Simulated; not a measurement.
# N-butylpyridinium hexafluoroantimonate (C₉H₁₄F₆NSb): single points with varied inputs, part 2 of 2

Gaussian basis; the settings change from run to run.

### 4 wB97M-V/def2-SVPD

Set apart from the defaults: coordinates scaled by 1.05, density fitting with def2-universal-jkfit, the search for lower states set to off.

Input file in.yaml:

```yaml
crystal:
  periodic: [false, false, false]
  atoms:
    - {symbol: C, position_ang: [-4.085551, -0.425076, 0.806355]}
    - {symbol: C, position_ang: [-2.934363, -0.048794, -0.245570]}
    - {symbol: C, position_ang: [-1.670462, 0.669547, 0.448263]}
    - {symbol: C, position_ang: [-0.550484, 1.015598, -0.646228]}
    - {symbol: N, position_ang: [0.843572, 1.365566, -0.033530]}
    - {symbol: C, position_ang: [1.410308, 2.663333, -0.205301]}
    - {symbol: C, position_ang: [2.753569, 2.963203, 0.284193]}
    - {symbol: C, position_ang: [3.534657, 1.897401, 0.942057]}
    - {symbol: C, position_ang: [2.929647, 0.568927, 1.109868]}
    - {symbol: C, position_ang: [1.570386, 0.328697, 0.622229]}
    - {symbol: H, position_ang: [-3.682137, -1.155218, 1.620090]}
    - {symbol: H, position_ang: [-4.981879, -0.949497, 0.280829]}
    - {symbol: H, position_ang: [-4.499762, 0.519558, 1.351342]}
    - {symbol: H, position_ang: [-2.547370, -1.015180, -0.772897]}
    - {symbol: H, position_ang: [-3.369612, 0.639407, -1.084624]}
    - {symbol: H, position_ang: [-1.222774, -0.068926, 1.229019]}
    - {symbol: H, position_ang: [-1.995648, 1.636843, 1.017757]}
    - {symbol: H, position_ang: [-0.347309, 0.097969, -1.333213]}
    - {symbol: H, position_ang: [-0.861051, 1.916884, -1.311542]}
    - {symbol: H, position_ang: [0.754971, 3.435874, -0.757208]}
    - {symbol: H, position_ang: [3.184530, 4.022460, 0.131162]}
    - {symbol: H, position_ang: [4.606901, 2.107654, 1.316911]}
    - {symbol: H, position_ang: [3.490663, -0.319880, 1.584639]}
    - {symbol: H, position_ang: [1.033466, -0.690523, 0.728313]}
    - {symbol: F, position_ang: [2.223596, -3.914399, -2.401571]}
    - {symbol: Sb, position_ang: [0.959443, -3.098331, -1.044125]}
    - {symbol: F, position_ang: [-0.681951, -3.331084, -2.223928]}
    - {symbol: F, position_ang: [1.239780, -1.222767, -1.894996]}
    - {symbol: F, position_ang: [0.664890, -4.864024, -0.095588]}
    - {symbol: F, position_ang: [-0.273158, -2.139763, 0.346620]}
    - {symbol: F, position_ang: [2.503121, -2.605440, 0.230665]}
basis:
  gaussian: {orbitals: def2-SVPD, fitting: {mean_field: def2-universal-jkfit}}
hamiltonian: {xc: {name: wB97M-V}}
scf: {lower_state_search: off}
output: {forces: true}
```

Command:

```bash
$ dft run in.yaml --threads 2 --pin off --events-out ev --progress --plain --max-ram 32768MiB --backend cuda --devices 0, --max-vram 18GiB
```

The program printed:

```text
Functional definition: wB97M-V
  name "wB97M-V"
  cite "Mardirossian & Head-Gordon, J. Chem. Phys. 144, 214110 (2016) doi:10.1063/1.4952647"
  cite "Becke, J. Chem. Phys. 107, 8554 (1997) doi:10.1063/1.475007"
  cite "Vydrov & Van Voorhis, J. Chem. Phys. 133, 244103 (2010) doi:10.1063/1.3521275"
  # Of w^i u^j: cxij and so on, Table III.
  parameter omega = 0.3/bohr
  parameter cx = 0.15
  parameter cx01 = 1.007
  parameter cx10 = 0.259
  parameter css00 = 0.443
  parameter css04 = -1.437
  parameter css10 = -4.535
  parameter css20 = -3.390
  parameter css43 = 4.278
  parameter cos00 = 1.000
  parameter cos10 = 1.358
  parameter cos20 = 2.924
  parameter cos21 = -8.812
  parameter cos60 = -1.390
  parameter cos61 = 9.142
  parameter b = 6.0
  parameter c = 0.01
  gx(w, u) = 1 - cx + cx01*u + cx10*w
  gss(w, u) = css00 + css04*u^4 + css10*w + css20*w^2 + css43*w^4*u^3
  gos(w, u) = cos00 + cos10*w + (cos20 + cos21*u)*w^2 + (cos60 + cos61*u)*w^6
  exchange = spin_sum(e_x_unif_sr(omega)*gx(b97_w, b97_u_x)) + cx*exact_x_sr(omega) + exact_x_lr(omega)
  correlation = spin_sum(e_c_pw_mod_same_spin*gss(b97_w, b97_u_same))
      + integral(e_c_pw_mod_opposite_spin*gos(b97_w_opposite, b97_u_opposite)) + vv10(b, c)
these checks for a lower state are left out or cut short: stability, starts, cluster_reference, orbital_swaps, neighbouring_geometries, increment
1684 factors; integrals over basis functions are off by at most 2.8e-1 eV
1684 factors; integrals over basis functions are off by at most 1.0e-5 eV
mean field evaluation 1: about -33848.8615 eV, gradient 8.1e1 eV
mean field evaluation 2: about -33846.8870 eV, gradient 9.8e1 eV
mean field evaluation 4: about -33861.6195 eV, gradient 2.9e0 eV
mean field evaluation 8: about -33861.6488 eV, gradient 8.1e-2 eV
mean field evaluation 16: about -33861.6488 eV, gradient 2.7e-4 eV
mean field -33861.64883961 eV, -1244.3926426057 hartree, gradient 9.8e-6 eV, S^2 0.000000; 0 other end points of the search recorded, 0 dependent functions left out
the calculation of the forces begins
reference -33861.64893667 eV, -1244.3926461725 hartree; 76, 76 occupied and 406, 406 virtual orbitals, 1684 factors
Total energy: -33861.64893667 eV, -1244.3926461725 hartree
Atom 0 at    -4.085551    -0.425076     0.806355 Å, force    -0.031022    -0.028793     0.169910 eV/Å
Atom 1 at    -2.934363    -0.048794    -0.245570 Å, force     0.131544    -0.040550    -0.237962 eV/Å
Atom 2 at    -1.670462     0.669547     0.448263 Å, force     0.101980    -0.064608     0.235146 eV/Å
Atom 3 at    -0.550484     1.015598    -0.646228 Å, force    -0.112802    -0.281900    -0.351314 eV/Å
Atom 4 at     0.843572     1.365566    -0.033530 Å, force     1.562712     0.237664     0.600899 eV/Å
Atom 5 at     1.410308     2.663333    -0.205301 Å, force     0.721054    -1.224724     0.659943 eV/Å
Atom 6 at     2.753569     2.963203     0.284193 Å, force    -0.787295    -1.289849     0.018751 eV/Å
Atom 7 at     3.534657     1.897401     0.942057 Å, force    -1.433571    -0.390900    -0.454481 eV/Å
Atom 8 at     2.929647     0.568927     1.109868 Å, force    -0.771086     1.009396    -0.710227 eV/Å
Atom 9 at     1.570386     0.328697     0.622229 Å, force     0.364347     1.412677    -0.385294 eV/Å
Atom 10 at    -3.682137    -1.155218     1.620090 Å, force    -0.585899     1.186594    -1.355084 eV/Å
Atom 11 at    -4.981879    -0.949497     0.280829 Å, force     1.520664     0.872738     0.777655 eV/Å
Atom 12 at    -4.499762     0.519558     1.351342 Å, force     0.722398    -1.484079    -0.927487 eV/Å
Atom 13 at    -2.547370    -1.015180    -0.772897 Å, force    -0.630487     1.550615     0.908650 eV/Å
Atom 14 at    -3.369612     0.639407    -1.084624 Å, force     0.688276    -1.063221     1.396718 eV/Å
Atom 15 at    -1.222774    -0.068926     1.229019 Å, force    -0.686400     1.171877    -1.271100 eV/Å
Atom 16 at    -1.995648     1.636843     1.017757 Å, force     0.526532    -1.541269    -0.973581 eV/Å
Atom 17 at    -0.347309     0.097969    -1.333213 Å, force    -0.301937     1.511420     1.182875 eV/Å
Atom 18 at    -0.861051     1.916884    -1.311542 Å, force     0.593190    -1.409599     1.167430 eV/Å
Atom 19 at     0.754971     3.435874    -0.757208 Å, force     1.100020    -1.380983     0.959141 eV/Å
Atom 20 at     3.184530     4.022460     0.131162 Å, force    -0.755138    -1.830446     0.255081 eV/Å
Atom 21 at     4.606901     2.107654     1.316911 Å, force    -1.833632    -0.366725    -0.649125 eV/Å
Atom 22 at     3.490663    -0.319880     1.584639 Å, force    -0.957848     1.539953    -0.800292 eV/Å
Atom 23 at     1.033466    -0.690523     0.728313 Å, force     0.830046     1.752026    -0.249916 eV/Å
Atom 24 at     2.223596    -3.914399    -2.401571 Å, force    -1.603424     1.033456     1.732974 eV/Å
Atom 25 at     0.959443    -3.098331    -1.044125 Å, force    -0.080978     0.126990     0.019391 eV/Å
Atom 26 at    -0.681951    -3.331084    -2.223928 Å, force     2.051042     0.286512     1.464614 eV/Å
Atom 27 at     1.239780    -1.222767    -1.894996 Å, force    -0.349341    -2.093160     1.077927 eV/Å
Atom 28 at     0.664890    -4.864024    -0.095588 Å, force     0.378506     2.237118    -1.203341 eV/Å
Atom 29 at    -0.273158    -2.139763     0.346620 Å, force     1.458547    -0.938213    -1.582052 eV/Å
Atom 30 at     2.503121    -2.605440     0.230665 Å, force    -1.829999    -0.500018    -1.475850 eV/Å
Dipole moment:     0.285129     3.179901     0.868623 e Å
Checks for a lower state left out: stability, starts, cluster_reference, orbital_swaps, neighbouring_geometries, increment
```

Wall time 8.5 s (1 × H100 (card shared with other runs) with 2 threads of AMD EPYC 7R13, shared host); peak host memory 1.2 GiB.

Largest force 2.577 eV/Å, dipole 15.89 D.

### 5 wB97M-V/def2-mTZVP

Set apart from the defaults: atoms shaken by 0.03 Å, finite nuclei.

Input file in.yaml:

```yaml
crystal:
  periodic: [false, false, false]
  atoms:
    - {symbol: C, position_ang: [-3.857905, -0.363277, 0.739652]}
    - {symbol: C, position_ang: [-2.811887, -0.084869, -0.261722]}
    - {symbol: C, position_ang: [-1.646108, 0.711332, 0.378267]}
    - {symbol: C, position_ang: [-0.493166, 0.995258, -0.609651]}
    - {symbol: N, position_ang: [0.777777, 1.289824, -0.023220]}
    - {symbol: C, position_ang: [1.338588, 2.557010, -0.149180]}
    - {symbol: C, position_ang: [2.659213, 2.827107, 0.280293]}
    - {symbol: C, position_ang: [3.384215, 1.838823, 0.895151]}
    - {symbol: C, position_ang: [2.800063, 0.545946, 1.081596]}
    - {symbol: C, position_ang: [1.544960, 0.322922, 0.636288]}
    - {symbol: H, position_ang: [-3.484843, -1.073004, 1.543216]}
    - {symbol: H, position_ang: [-4.729789, -0.944095, 0.237811]}
    - {symbol: H, position_ang: [-4.279728, 0.507935, 1.329281]}
    - {symbol: H, position_ang: [-2.435032, -0.914328, -0.674229]}
    - {symbol: H, position_ang: [-3.233682, 0.592181, -1.077437]}
    - {symbol: H, position_ang: [-1.180367, -0.064363, 1.140182]}
    - {symbol: H, position_ang: [-1.927906, 1.565161, 0.992718]}
    - {symbol: H, position_ang: [-0.340472, 0.108561, -1.240307]}
    - {symbol: H, position_ang: [-0.848176, 1.868480, -1.223856]}
    - {symbol: H, position_ang: [0.716428, 3.254685, -0.694395]}
    - {symbol: H, position_ang: [3.010682, 3.820755, 0.068203]}
    - {symbol: H, position_ang: [4.380721, 1.976047, 1.252167]}
    - {symbol: H, position_ang: [3.272471, -0.321871, 1.554678]}
    - {symbol: H, position_ang: [1.005281, -0.673177, 0.701856]}
    - {symbol: F, position_ang: [2.153046, -3.767630, -2.240143]}
    - {symbol: Sb, position_ang: [0.969156, -2.942062, -0.936297]}
    - {symbol: F, position_ang: [-0.679958, -3.119596, -2.162917]}
    - {symbol: F, position_ang: [1.204866, -1.133634, -1.793634]}
    - {symbol: F, position_ang: [0.642511, -4.669471, -0.087899]}
    - {symbol: F, position_ang: [-0.302531, -2.012663, 0.303256]}
    - {symbol: F, position_ang: [2.398108, -2.495730, 0.240065]}
basis:
  gaussian: {orbitals: def2-mTZVP, nuclear_model: gaussian}
hamiltonian: {xc: {name: wB97M-V}}
```

Same command.

The program printed:

```text
Functional definition: wB97M-V
  name "wB97M-V"
  cite "Mardirossian & Head-Gordon, J. Chem. Phys. 144, 214110 (2016) doi:10.1063/1.4952647"
  cite "Becke, J. Chem. Phys. 107, 8554 (1997) doi:10.1063/1.475007"
  cite "Vydrov & Van Voorhis, J. Chem. Phys. 133, 244103 (2010) doi:10.1063/1.3521275"
  # Of w^i u^j: cxij and so on, Table III.
  parameter omega = 0.3/bohr
  parameter cx = 0.15
  parameter cx01 = 1.007
  parameter cx10 = 0.259
  parameter css00 = 0.443
  parameter css04 = -1.437
  parameter css10 = -4.535
  parameter css20 = -3.390
  parameter css43 = 4.278
  parameter cos00 = 1.000
  parameter cos10 = 1.358
  parameter cos20 = 2.924
  parameter cos21 = -8.812
  parameter cos60 = -1.390
  parameter cos61 = 9.142
  parameter b = 6.0
  parameter c = 0.01
  gx(w, u) = 1 - cx + cx01*u + cx10*w
  gss(w, u) = css00 + css04*u^4 + css10*w + css20*w^2 + css43*w^4*u^3
  gos(w, u) = cos00 + cos10*w + (cos20 + cos21*u)*w^2 + (cos60 + cos61*u)*w^6
  exchange = spin_sum(e_x_unif_sr(omega)*gx(b97_w, b97_u_x)) + cx*exact_x_sr(omega) + exact_x_lr(omega)
  correlation = spin_sum(e_c_pw_mod_same_spin*gss(b97_w, b97_u_same))
      + integral(e_c_pw_mod_opposite_spin*gos(b97_w_opposite, b97_u_opposite)) + vv10(b, c)
3650 factors; their error is unknown
887 factors; integrals over basis functions are off by at most 5.7e-6 eV
mean field evaluation 1: about -33877.4028 eV, gradient 9.2e1 eV
mean field evaluation 2: about -33878.5461 eV, gradient 1.0e2 eV
mean field evaluation 4: about -33892.6194 eV, gradient 3.7e0 eV
mean field evaluation 8: about -33892.6853 eV, gradient 9.6e-2 eV
mean field evaluation 16: about -33892.6921 eV, gradient 1.0e-3 eV
mean field -33892.69213902 eV, -1245.5334628173 hartree, gradient 8.1e-5 eV, S^2 0.000000; 0 other end points of the search recorded, 0 dependent functions left out
reference -33892.69222274 eV, -1245.5334658938 hartree; 76, 76 occupied and 306, 306 virtual orbitals, 3650 factors
Total energy: -33892.69222274 eV, -1245.5334658938 hartree
```

It took 8 s on 1 × H100 (card shared with other runs) with 2 threads of AMD EPYC 7R13, shared host; peak host memory 1.2 GiB.

### 6 All runs side by side

```
             level  charge  multiplicity  geometry  functions  energy (eV)   time
  PBE0-DH/def2-SVP      -1             2   relaxed        320   -33840.182   29 s
PBEsol/def2-mTZVPP       0             1   relaxed        445   -33773.683    4 s
 wB97M-V/def2-SVPD       0             1    scaled        482   -33861.649  8.5 s
wB97M-V/def2-mTZVP       0             1    shaken        382   -33892.692    8 s
```

### 7 Outcome

This closing draws on all 2 parts.

| quantity | value |
| --- | --- |
| runs | 4 |
| quickest | PBEsol/def2-mTZVPP, 4 s |
| slowest | PBE0-DH/def2-SVP, 29 s |

In words: The runs differ in state or geometry as well as level, so their energies can't be set against each other. PBE0-DH/def2-SVP took 7 times as long as PBEsol/def2-mTZVPP. The jobs differ in tasks and options as well as level. At the PBE-D4/def2-SVP geometry and in the same state, the sound runs without point charges leave forces up to 0.51 eV/Å (PBEsol/def2-mTZVPP), against 2.6 eV/Å where the atoms were moved.
